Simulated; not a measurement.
# BeAsH (singlet): trial inputs and their diagnosis at distance As1–Be2 = 1.884 Å

4 inputs are run for BeAsH (singlet) as typed; the log has to tell whether the result can be used and what must change.

Program: an electronic-structure code, Gaussian basis. Level of theory: the settings change from run to run. These are calculated values, not measurements.

16 further runs of the same task are left out: 6 for a known fault of the program, 1 for a mislabelled method, 8 that didn't finish, 1 set aside as unsound or not needed.

## (1) The geometry

The geometry derives from a PBE0/def2-TZVP stationary point (not a proven minimum). One bond is set to the value named and the two fragments are kept rigid. No spin-orbit coupling is included. The filled d shell of As may be among the frozen orbitals whatever the setting's name suggests; the logs give the count.

3 atoms, charge 0, spin multiplicity 1.

Atoms are counted from 1 here; the program's logs count them from 0.

Bond lengths: As1–Be2 1.884 Å, Be2–H3 1.339 Å. Angles: As1–Be2–H3 180.0°.

## (2) Attempt 1

Contents of in.yaml:

```yaml
crystal:
  periodic: [false, false, false]
  atoms:
    - {symbol: As, position_ang: [0.000000, 0.000000, 1.702367]}
    - {symbol: Be, position_ang: [0.000000, 0.000000, -0.181633]}
    - {symbol: H, position_ang: [0.000000, 0.000000, -1.520733]}
basis:
  gaussian: {orbitals: 6-31G}
magnetization: {spin_polarized: false}
hamiltonian: {xc: {name: r2SCAN}}
correlation: {method: mp2, frozen_orbitals: {As: 9}}
output: {forces: true}
```

On the command line:

```
$ dft run in.yaml --threads 1 --pin off --events-out ev --progress --plain --max-ram 2393MiB
```

Standard output:

```text
Functional definition: r2SCAN
  name "r2SCAN"
  cite "Furness, Kaplan, Ning, Perdew & Sun, J. Phys. Chem. Lett. 11, 8208 (2020) doi:10.1021/acs.jpclett.0c02405"
  cite "Furness, Kaplan, Ning, Perdew & Sun, J. Phys. Chem. Lett. 11, 9248 (2020) doi:10.1021/acs.jpclett.0c03077"
  parent r2scan
  parameter k0 = 0.174
  parameter k1 = 0.065
  parameter a1 = 4.9479
  exchange = r2scan_x(k0 = k0, k1 = k1, a1 = a1)
  correlation = r2scan_c
Error: "frozen_orbitals" has no count for Be
```

Wall time 0.49 s (1 thread of Intel Xeon at 2.50GHz, shared host).

**Diagnosis.** The run was refused. The frozen-orbital counts are incomplete or too large. Cure: leave frozen_orbitals out, or give each element a count that its core has.

## (3) Attempt 2

Contents of in.yaml:

```yaml
crystal:
  periodic: [false, false, false]
  atoms:
    - {symbol: As, position_ang: [0.000000, 0.000000, 1.702367]}
    - {symbol: Be, position_ang: [0.000000, 0.000000, -0.181633]}
    - {symbol: H, position_ang: [0.000000, 0.000000, -1.520733]}
basis:
  gaussian: {orbitals: STO-3G}
correlation: {method: fic_mrcisd_q, electrons: outside_noble_gas, active_space: {window: {electrons: 2, orbitals: 2}, states: [{multiplicity: 1, weights: [1, 1]}], root: 2}}
```

The command is unchanged.

Standard output:

```text
Error: the active space averages no state 2, counted from zero
```

Run time: 0.03 s. Hardware: 1 thread of Intel Xeon at 2.50GHz, shared host.

What is wrong: The run was refused. The root asked for lies beyond the states averaged. Fix: average more states or name a lower root.

## (4) Attempt 3

Contents of in.yaml:

```yaml
crystal:
  periodic: [false, false, false]
  atoms:
    - {symbol: As, position_ang: [0.000000, 0.000000, 1.702367]}
    - {symbol: Be, position_ang: [0.000000, 0.000000, -0.181633]}
    - {symbol: H, position_ang: [0.000000, 0.000000, -1.520733]}
basis:
  gaussian: {orbitals: STO-3G}
magnetization: {spin_polarized: false}
correlation: {method: sc_nevpt2, electrons: outside_noble_gas}
```

Same command.

Standard output:

```text
Error: this correlation method needs an active space: name one as the reference
```

Run time: 0.03 s. Hardware: 1 thread of Intel Xeon at 2.50GHz, shared host.

Diagnosis: The run was refused. This method needs an active space and has none. To mend it, add an active_space block.

## (5) Attempt 4

Contents of in.yaml:

```yaml
crystal:
  periodic: [false, false, false]
  atoms:
    - {symbol: As, position_ang: [0.000000, 0.000000, 1.702367]}
    - {symbol: Be, position_ang: [0.000000, 0.000000, -0.181633]}
    - {symbol: H, position_ang: [0.000000, 0.000000, -1.520733]}
basis:
  gaussian: {orbitals: aug-cc-pVDZ}
correlation: {method: sc_nevpt2, electrons: outside_noble_gas, active_space: {window: {electrons: 0, orbitals: 1}}}
```

Same command.

Standard output (excerpt; [...] marks lines left out):

```text
Functional definition: HF
  name "HF"
  cite "Fock, Z. Phys. 61, 126 (1930) doi:10.1007/BF01340294"
  parent pbe
[...]
719 factors; integrals over basis functions are off by at most 1.0e-3 eV
[...]
mean field -61206.59879313 eV, -2249.3010183249 hartree, gradient 5.0e-6 eV, S^2 0.000000; 3 other end points of the search recorded, 0 dependent functions left out; unrestricted orbitals would lower it
reference -61206.59879313 eV, -2249.3010183249 hartree; 19, 19 occupied and 49, 49 virtual orbitals, 719 factors
state -61206.59879313 eV, -2249.3010183249 hartree
state -61206.59879313 eV, -2249.3010183249 hartree; corrected -61209.86498734 eV, -2249.4210487483 hartree
WARN: a failure stopped the search among other active orbitals (see `irrep_search_failure`), so a lower minimum may lie there
WARN: 1 active orbitals are nearly empty or full. The corrections depend on them more than the energy does, and are more stable in an active space without them
Total energy: -61209.86498734 eV, -2249.4210487483 hartree
```

Run time: 5.5 s. Hardware: 1 thread of Intel Xeon at 2.50GHz, shared host.

The program accepted this input and the run converged. From the report: 1 determinant; active occupations 0.00. The report marks this result as in doubt.

## (6) Summary

```
attempt                    level      ended                                                  cause    time
      1                MP2/6-31G    refused  the frozen-orbital counts are incomplete or too large  0.49 s
      2     MRCISD+Q(2,2)/STO-3G    refused     the root asked for lies beyond the states averaged  0.03 s
      3       'sc_nevpt2'/STO-3G    refused         this method needs an active space and has none  0.03 s
      4  NEVPT2(0,1)/aug-cc-pVDZ  converged                                                          5.5 s
```

3 refused, 1 converged.
